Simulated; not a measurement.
# Ge: stress in a strained cell

Aim: deform Ge (equal xx and yy strain of +3 %) and compute stress, forces and field gradients with LAPW, PAW and all-electron datasets made for the crystal.

Method: DFT PBEsol, scalar-relativistic.

## Step 1: The starting structure

Symmetry: P6_3/mmc, No. 194, hexagonal system. The conventional cell has a = 3.998 Å, b = 3.998 Å, c = 6.599 Å, α = 90.00°, β = 90.00°, γ = 120.00°. Around Ge (site symmetry 3m) lie 4 Ge at 2.45 to 2.47 Å.

Coordinates:

```
CELL_PARAMETERS angstrom
3.99759 0.00000 0.00000
-1.99879 3.46201 0.00000
0.00000 0.00000 6.59938
ATOMIC_POSITIONS crystal
Ge 0.66667 0.33333 0.06290
Ge 0.33333 0.66667 0.56290
Ge 0.66667 0.33333 0.43710
Ge 0.33333 0.66667 0.93710
```

Atoms are numbered in the order of the input: Ge1, Ge2, Ge3, Ge4.

## Step 2: The deformed structure

Space group P6_3/mmc before, P6_3/mmc after.

## Step 3: LAPW, all electrons

input.yaml reads:

```yaml
crystal:
  lattice:
    - [4.1175134184, 0.0, 0.0]
    - [-2.0587567092, 3.5658712208, 0.0]
    - [0.0, 0.0, 6.59937795]
  atoms:
    - { symbol: Ge, position: [0.6666666667, 0.3333333333, 0.06290125] }
    - { symbol: Ge, position: [0.3333333333, 0.6666666667, 0.56290125] }
    - { symbol: Ge, position: [0.6666666667, 0.3333333333, 0.43709875] }
    - { symbol: Ge, position: [0.3333333333, 0.6666666667, 0.93709875] }
kpoints:
  mp_grid: { grid: [11, 11, 6] }
  band_path:
    path:
      - [0.0, 0.0, 0.0]
      - [0.5, 0.0, 0.0]
      - [0.3333333333, 0.3333333333, 0.0]
      - [0.0, 0.0, 0.0]
      - [0.0, 0.0, 0.5]
      - [0.5, 0.0, 0.5]
      - [0.3333333333, 0.3333333333, 0.5]
      - [0.0, 0.0, 0.5]
      - [0.5, 0.0, 0.5]
    npoints: 5
scf:
  occupations: { method: fermi_dirac, width: 0.05 }
hamiltonian:
  xc: pbesol
  pseudopotentials: { kind: all_electron, lapw: { basis_error: 0.001 } }
output:
  forces: true
  stress: true
  eigenvalues: true
```

On the command line:

```bash
$ dft run input.yaml --threads 1 --pin off --max-ram 6144MiB --backend cpu --events-out ev --progress --plain --runs-dir out
```

Log:

```text
LAPW: plane waves up to 9.024 Å⁻¹, error target 1.0e-3 eV per atom; small_component_spin mean_spin; Ge in spheres of 1.235 Å, 22 of its electrons in bands, Dirac shells []
Engine: dft
Pseudopotentials: kind: all_electron
Pseudopotential: Ge, LAPW, valence charge 22, Koelling and Harmon's equation, gaussian nucleus
Functional definition: PBEsol
  exchange = pbesol_x
  correlation = pbesol_c
Crystal: 4 atoms, lattice volume = 96.896 Å³
Basis set: ecut = 310.2461954149539 eV, 1177 PW (Γ), exchange–correlation at level 2
Bands: 53, of which v1, the nominal top of the filled ones, is band 44 counted from 1 (43 counted from 0)
Symmetry: 24 space group operations
Space group: P63/mmc (ITA 194), of the structure as read, at distance tolerance 4.6e-5 Å
k-points: 64 of 726
Non-local potential: Ge, projectors of the file, none
Initial density: superposition of atomic densities (chi_scale 0.1, normalization cell)
Initial wavefunctions: plane waves of lowest kinetic energy (no species holds an atomic orbital)
Functional: x = pbesol(κ = 0.804, μ = 0.12345679012345678), c = pbesol(β = 0.046)
iter 1 solved again at ethr=8.24e-4 eV; its pass at ethr=1.00e-1 eV (dr2=7.25e-1 eV) is discarded
SCF iter   1: F=—  HF=-228299.401911 eV  |F-HF|=—  |Δ(HF+E_count)|=         —  Δρ=2.63e-2  dr2=7.30e-1  ethr=8.24e-4  ⟨swp⟩=2.3  Hψ=20776  notcnv=0
preconditioner: auto → Resta (q_TF=auto, 2.685 Å⁻¹)  ε∞=2.4  [insulator: Δε(μ)=0.158 eV  Ē_g=23.482 eV  σ=0.050 eV  W_gap=0.57  n_scr=34 (ndim 8)  ℏωp=28.2 eV  f_vac=0.107  D(μ)=0.16/eV (n_scr^D=0)  ε∞_Penn≈2.4]
SCF iter   2: F=—  HF=-228299.271615 eV  |F-HF|=—  |Δ(HF+E_count)|=   1.30e-1  Δρ=1.55e-2  dr2=2.90e-1  ethr=8.24e-4  ⟨swp⟩=2.0  Hψ=9686  notcnv=0  defer=1
iter 3 solved again at ethr=6.95e-6 eV; its pass at ethr=3.30e-4 eV (dr2=6.12e-3 eV) is discarded
SCF iter   3: F=—  HF=-228299.244811 eV  |F-HF|=—  |Δ(HF+E_count)|=   2.68e-2  Δρ=2.07e-3  dr2=6.08e-3  ethr=6.95e-6  ⟨swp⟩=2.0  Hψ=16973  notcnv=0
SCF iter   4: F=—  HF=-228299.201010 eV  |F-HF|=—  |Δ(HF+E_count)|=   4.38e-2  Δρ=1.12e-3  dr2=1.64e-3  ethr=6.91e-6  ⟨swp⟩=2.0  Hψ=9484  notcnv=0
SCF iter   5: F=—  HF=-228299.202142 eV  |F-HF|=—  |Δ(HF+E_count)|=         —  Δρ=2.10e-4  dr2=7.37e-5  ethr=1.86e-6  ⟨swp⟩=3.0  Hψ=9903  notcnv=0
the basis was enlarged: its passes take 278.6 KiB over the memory plan, 1 of 1 planned eigensolver slots
SCF iter   6: F=—  HF=-228299.202264 eV  |F-HF|=—  |Δ(HF+E_count)|=   1.22e-4  Δρ=6.10e-5  dr2=4.79e-6  ethr=8.37e-8  ⟨swp⟩=3.0  Hψ=9999  notcnv=0
SCF iter   7: F=—  HF=-228299.202277 eV  |F-HF|=—  |Δ(HF+E_count)|=   1.23e-5  Δρ=8.72e-6  dr2=1.17e-7  ethr=5.44e-9  ⟨swp⟩=3.0  Hψ=10006  notcnv=0
SCF iter   8: F=-228299.202277 eV  HF=-228299.202277 eV  |F-HF|=1.98e-8  |Δ(HF+E_count)|=   1.78e-7  Δρ=3.28e-6  dr2=1.11e-8  ethr=1.33e-10  ⟨swp⟩=3.0  Hψ=10006  notcnv=0
SCF 1 converged in 8 iterations: F = -228299.202277 eV  dr2 = 1.11e-8
NSCF: frozen V_eff on 41 k-points
SCF converged after 8 iterations
Free energy (F): -228299.202277 eV
Harris-Foulkes:  -228299.202277 eV  (|F-HF|=1.98e-8)
Internal energy: -228299.200929 eV  (E = F + TS)
E sigma→0 (E₀):  -228299.201603 eV
Entropy (-TS):   -0.001347 eV (-0.337 meV/atom)
Fermi energy:    8.914607 eV
--- Per-component energies (eV) ---
  E_band       = -4251.496439
  E_kinetic    = 233056.417430
  E_xc         = -8510.320486
  E_electrostatic = -452845.297873  (all electrons and nuclei)
  E_smearing   = -0.001347  (= −TS)
  E_closure    = 0.000000  (closes the sum)
  E_atoms      = -228279.676078  (free atoms, spherical and without spin; not in F)
  Σ components = -228299.202277   (vs F -228299.202277, Δ=0.00e0)
  Basis errors (estimates in eV, not in F): energy 4.3e-4 per atom: plane waves 3.9e-4 (2.3e-4 summed), levels above the bands 1.0e-62, relativity 1.5e-8, radial functions 3.3e-5, core shells 6.9e-11; eigenvalues (radial functions only) 3.6e-7; not estimated: angular momenta, meshes, grids; target (lapw.basis_error) 1.0e-3; muffin-tin radii Ge 1.235 Å
--- Forces (eV/Å), atoms counted from 1 ---
  atom   1  Ge    -0.00000000    -0.00000000    -0.25636906
  atom   2  Ge     0.00000000     0.00000000    -0.25636906
  atom   3  Ge    -0.00000000    -0.00000000     0.25636906
  atom   4  Ge    -0.00000000     0.00000000     0.25636906
  max |Σ_I F_I| component: 8.10e-18 eV/Å
--- Stress (GPa, compression-positive) ---
       -4.855653       0.000000       0.000000
        0.000000      -4.855653      -0.000000
        0.000000      -0.000000      -0.528203
  P = ⅓ Tr σ = -3.4132 GPa (-34.132 kbar)
--- Band table (eV; the first three rows and the last of 64) ---
  k-point 0: bands = ["-154.4543", "-154.4538", "-154.4532", "-154.4527", "-101.7665", "-101.7665", "-101.7660", "-101.7660", "-101.7628", "-101.7621", "-101.7601", "-101.7601", "-101.7596", "-101.7596", "-101.7559", "-101.7552", "-15.8588", "-15.8588", "-15.8496", "-15.8325", "-15.8214", "-15.8214", "-15.8094", "-15.8094", "-15.7572", "-15.7572", "-15.6686", "-15.6686", "-15.6390", "-15.6390", "-15.6338", "-15.6161", "-15.6161", "-15.6134", "-15.5922", "-15.5922", "-3.4160", "-1.3125", "1.4647", "7.4169", "7.4169", "8.4061", "8.4148", "8.7988", "9.0652", "9.0652", "11.0195", "11.0195", "11.9269", "13.3638", "13.3638", "14.7264", "16.0295"]
  k-point 1: bands = ["-154.4543", "-154.4539", "-154.4531", "-154.4527", "-101.7664", "-101.7664", "-101.7660", "-101.7660", "-101.7628", "-101.7621", "-101.7601", "-101.7601", "-101.7597", "-101.7597", "-101.7559", "-101.7553", "-15.8570", "-15.8570", "-15.8482", "-15.8333", "-15.8268", "-15.8268", "-15.8037", "-15.8037", "-15.7609", "-15.7609", "-15.6657", "-15.6657", "-15.6403", "-15.6403", "-15.6327", "-15.6151", "-15.6146", "-15.6146", "-15.5937", "-15.5937", "-3.3320", "-1.5992", "1.9114", "7.1455", "7.4915", "7.4915", "8.5116", "8.8759", "8.8759", "9.7075", "11.2069", "11.2069", "11.9208", "13.1633", "13.1633", "15.0054", "16.2889"]
  k-point 2: bands = ["-154.4542", "-154.4540", "-154.4530", "-154.4528", "-101.7664", "-101.7664", "-101.7661", "-101.7661", "-101.7626", "-101.7623", "-101.7600", "-101.7600", "-101.7598", "-101.7598", "-101.7557", "-101.7554", "-15.8520", "-15.8520", "-15.8445", "-15.8358", "-15.8357", "-15.8357", "-15.7935", "-15.7935", "-15.7702", "-15.7702", "-15.6588", "-15.6588", "-15.6444", "-15.6444", "-15.6296", "-15.6193", "-15.6101", "-15.6101", "-15.5980", "-15.5980", "-3.0829", "-2.1532", "2.9391", "5.6646", "7.7093", "7.7093", "8.4713", "8.4713", "8.7975", "9.7410", "11.6326", "11.6326", "12.6951", "12.6951", "12.7320", "15.5116", "15.7433"]
  k-point 63: bands = ["-154.4538", "-154.4538", "-154.4532", "-154.4532", "-101.7668", "-101.7668", "-101.7646", "-101.7646", "-101.7636", "-101.7636", "-101.7608", "-101.7608", "-101.7593", "-101.7593", "-101.7552", "-101.7552", "-15.8711", "-15.8711", "-15.8672", "-15.8672", "-15.7985", "-15.7985", "-15.7525", "-15.7525", "-15.7349", "-15.7349", "-15.7056", "-15.7056", "-15.6741", "-15.6741", "-15.6530", "-15.6530", "-15.5828", "-15.5828", "-15.5783", "-15.5783", "-0.6464", "-0.6464", "1.0718", "1.0718", "5.0419", "5.0419", "7.0943", "7.0943", "10.1946", "10.1946", "13.2026", "13.2026", "13.6964", "13.6964", "15.2968", "15.2968", "16.4050"]
```

Run time: 1.9 min. Hardware: 1 thread of Arm Neoverse V2, shared host; peak memory 0.67 GiB.

Read from it: pressure -3.41 GPa; no gap; largest force 0.256 eV/Å.

## Step 4: Frozen-core PAW

input.yaml reads:

```yaml
crystal:
  lattice:
    - [4.1175134184, 0.0, 0.0]
    - [-2.0587567092, 3.5658712208, 0.0]
    - [0.0, 0.0, 6.59937795]
  atoms:
    - { symbol: Ge, position: [0.6666666667, 0.3333333333, 0.06290125] }
    - { symbol: Ge, position: [0.3333333333, 0.6666666667, 0.56290125] }
    - { symbol: Ge, position: [0.6666666667, 0.3333333333, 0.43709875] }
    - { symbol: Ge, position: [0.3333333333, 0.6666666667, 0.93709875] }
kpoints:
  mp_grid: { grid: [11, 11, 6] }
scf:
  occupations: { method: fermi_dirac, width: 0.05 }
hamiltonian:
  xc: pbesol
  pseudopotentials: { kind: paw }
output:
  forces: true
  stress: true
  eigenvalues: true
  efg: { contact_densities: true }
```

On the command line:

```bash
$ dft run input.yaml --threads 1 --pin off --max-ram 6144MiB --backend cpu --events-out ev --progress --plain --runs-dir out
```

Log:

```text
[... 1 set-up line as earlier in the session ...]
Pseudopotentials: kind: paw
Pseudopotential: Ge, paw, valence charge 14, recommended cutoff 420 eV (normal)
[... 3 set-up lines as earlier in the session ...]
Crystal: 4 atoms, lattice volume = 96.896 Å³
Basis set: ecut = 420 eV, 1859 PW (Γ), exchange–correlation on 60×60×90 points (8 copies of the dense FFT grid, shifted against one another)
Bands: 34, of which v1, the nominal top of the filled ones, is band 28 counted from 1 (27 counted from 0)
[... 2 set-up lines as earlier in the session ...]
k-points: 64 of 726
Non-local potential: Ge, projectors of the file, l = 0: 2, l = 1: 2, l = 2: 3, l = 3: 1
PAW form: soft (Blöchl's): semilocal exchange-correlation on the pseudo side does not see the compensation charge
PAW frozen core: Ge, regenerated for the run's functional, and the local potential with it (the file was generated under x = pbe(κ = 0.804, μ = 0.2195149727645171), c = pbe(β = 0.06672455060314922))
PAW one-centre angular grid: Ge, 590 points (default); XC on 64 Gauss nodes
Initial density: superposition of atomic densities (neutral atoms: chi_scale 0, normalization atom), corrected by the library's trained network
Initial wavefunctions: pseudopotential atomic-orbital guess
[... 1 set-up line as earlier in the session ...]
SCF iter   1: F=—  HF=-17013.836578 eV  |F-HF|=—  |Δ(HF+E_count)|=         —  Δρ=2.41e-3  dr2=7.24e-3  ethr=1.77e-3  ⟨swp⟩=6.1  Hψ=8339  notcnv=0
preconditioner: auto → Resta (q_TF=auto, 2.490 Å⁻¹)  ε∞=2.6  [insulator: Δε(μ)=0.170 eV  Ē_g=22.266 eV  σ=0.050 eV  W_gap=0.55  n_scr=22 (ndim 8)  ℏωp=28.2 eV  f_vac=0.089  D(μ)=0.16/eV (n_scr^D=0)  ε∞_Penn≈2.6]
SCF iter   2: F=—  HF=-17013.833196 eV  |F-HF|=—  |Δ(HF+E_count)|=   3.38e-3  Δρ=1.48e-3  dr2=2.58e-3  ethr=1.29e-5  ⟨swp⟩=1.4  Hψ=3413  notcnv=0  defer=2
SCF iter   3: F=—  HF=-17013.833210 eV  |F-HF|=—  |Δ(HF+E_count)|=   1.48e-5  Δρ=6.16e-4  dr2=1.78e-4  ethr=4.60e-6  ⟨swp⟩=2.0  Hψ=3920  notcnv=0  defer=2
SCF iter   4: F=—  HF=-17013.833002 eV  |F-HF|=—  |Δ(HF+E_count)|=   2.08e-4  Δρ=1.01e-4  dr2=1.96e-5  ethr=3.18e-7  ⟨swp⟩=2.0  Hψ=3920  notcnv=0  defer=2
SCF iter   5: F=—  HF=-17013.833022 eV  |F-HF|=—  |Δ(HF+E_count)|=   1.95e-5  Δρ=6.27e-5  dr2=3.87e-6  ethr=3.49e-8  ⟨swp⟩=2.0  Hψ=3923  notcnv=0  defer=2
SCF iter   6: F=—  HF=-17013.833025 eV  |F-HF|=—  |Δ(HF+E_count)|=   3.92e-6  Δρ=1.89e-5  dr2=2.71e-7  ethr=6.92e-9  ⟨swp⟩=2.0  Hψ=2641  notcnv=0  defer=2
SCF iter   7: F=-17013.833026 eV  HF=-17013.833026 eV  |F-HF|=4.16e-9  |Δ(HF+E_count)|=   2.03e-7  Δρ=1.77e-6  dr2=3.78e-9  ethr=1.79e-10  ⟨swp⟩=6.4  Hψ=8988  notcnv=0
SCF 1 converged in 7 iterations: F = -17013.833026 eV  dr2 = 3.78e-9
SCF converged after 7 iterations
Free energy (F): -17013.833026 eV
Harris-Foulkes:  -17013.833026 eV  (|F-HF|=4.16e-9)
Internal energy: -17013.831677 eV  (E = F + TS)
E sigma→0 (E₀):  -17013.832351 eV
Entropy (-TS):   -0.001349 eV (-0.337 meV/atom)
Fermi energy:    7.595006 eV
--- Per-component energies (eV) ---
  E_band       = -647.435765
  E_kinetic    = 442.898461
  E_local      = -10100.031336  (includes V_loc(G=0)·N_el)
  E_nonlocal   = 1678.883871
  E_hartree    = 4419.370127
  E_xc         = -298.165282
  E_vxc        = -256.666844  (∫ρ·V_xc dr)
  E_paw        = -7915.435489  (= ΣΔE_a)
  E_vpaw       = -1251.265650  (= ΣTr[D̂ρ^β])
  E_aug_tail   = 0.001055  (compensation charges beyond the density's cutoff)
  E_ewald      = -5245.024829
  E_core_change = 3.671745  (= ΣΔE_core)
  E_smearing   = -0.001349  (= −TS)
  E_closure    = 0.000000  (closes the sum)
  Σ components = -17013.833026   (vs F -17013.833026, Δ=0.00e0)
--- Forces (eV/Å), atoms counted from 1 ---
  atom   1  Ge    -0.00000000     0.00000000    -0.25673852
  atom   2  Ge     0.00000000    -0.00000000    -0.25673852
  atom   3  Ge    -0.00000000     0.00000000     0.25673852
  atom   4  Ge     0.00000000    -0.00000000     0.25673852
  max |Σ_I F_I| component: 5.55e-17 eV/Å
--- Stress (GPa, compression-positive) ---
       -4.857475       0.000000       0.000000
        0.000000      -4.857475      -0.000000
        0.000000      -0.000000      -0.528407
  P = ⅓ Tr σ = -3.4145 GPa (-34.145 kbar)
--- PAW observables at the nuclei: V_zz in 10²¹ V/m², potentials from the cell's mean, atoms counted from 1 ---
  atom   1  Ge V_zz =    -1.143252   η = 0.0000   by run symmetry: allowed
            electrostatic potential = -4320.429138 V   contact ρ = 209851.730819 e/Å³
  atom   2  Ge V_zz =    -1.143252   η = 0.0000   by run symmetry: allowed
            electrostatic potential = -4320.429138 V   contact ρ = 209851.730819 e/Å³
  atom   3  Ge V_zz =    -1.143252   η = 0.0000   by run symmetry: allowed
            electrostatic potential = -4320.429138 V   contact ρ = 209851.730819 e/Å³
  atom   4  Ge V_zz =    -1.143252   η = 0.0000   by run symmetry: allowed
            electrostatic potential = -4320.429138 V   contact ρ = 209851.730819 e/Å³
--- Band table (eV; the first three rows and the last of 64) ---
  k-point 0: bands = ["-17.1770", "-17.1770", "-17.1678", "-17.1506", "-17.1397", "-17.1397", "-17.1275", "-17.1275", "-17.0753", "-17.0753", "-16.9867", "-16.9867", "-16.9574", "-16.9574", "-16.9520", "-16.9342", "-16.9342", "-16.9317", "-16.9105", "-16.9105", "-4.7361", "-2.6324", "0.1446", "6.0972", "6.0972", "7.0814", "7.0927", "7.4798", "7.7459", "7.7459", "9.6986", "9.6986", "10.6056", "12.0427"]
  k-point 1: bands = ["-17.1753", "-17.1753", "-17.1664", "-17.1515", "-17.1451", "-17.1451", "-17.1218", "-17.1218", "-17.0790", "-17.0790", "-16.9838", "-16.9838", "-16.9586", "-16.9586", "-16.9510", "-16.9334", "-16.9327", "-16.9327", "-16.9121", "-16.9121", "-4.6521", "-2.9192", "0.5913", "5.8239", "6.1718", "6.1718", "7.1894", "7.5565", "7.5565", "8.3852", "9.8861", "9.8861", "10.5996", "11.8422"]
  k-point 2: bands = ["-17.1703", "-17.1703", "-17.1627", "-17.1540", "-17.1539", "-17.1539", "-17.1116", "-17.1116", "-17.0883", "-17.0883", "-16.9769", "-16.9769", "-16.9626", "-16.9626", "-16.9479", "-16.9376", "-16.9283", "-16.9283", "-16.9163", "-16.9163", "-4.4030", "-3.4732", "1.6189", "4.3437", "6.3897", "6.3897", "7.1518", "7.1518", "7.4752", "8.4184", "10.3118", "10.3118", "11.3742", "11.3742"]
  k-point 63: bands = ["-17.1894", "-17.1894", "-17.1854", "-17.1854", "-17.1167", "-17.1167", "-17.0705", "-17.0705", "-17.0531", "-17.0531", "-17.0239", "-17.0239", "-16.9922", "-16.9922", "-16.9711", "-16.9711", "-16.9011", "-16.9011", "-16.8967", "-16.8967", "-1.9664", "-1.9664", "-0.2484", "-0.2484", "3.7220", "3.7220", "5.7745", "5.7745", "8.8730", "8.8730", "11.8824", "11.8824", "12.3746", "12.3746"]
```

Run time: 11 s. Hardware: 1 thread of Arm Neoverse V2, shared host; peak memory 0.45 GiB.

Result: pressure -3.41 GPa; no gap; largest force 0.257 eV/Å; Vzz Ge1 -1.14 (η = 0.00) (10²¹ V/m²).

(Continued in part 2 of 2.)
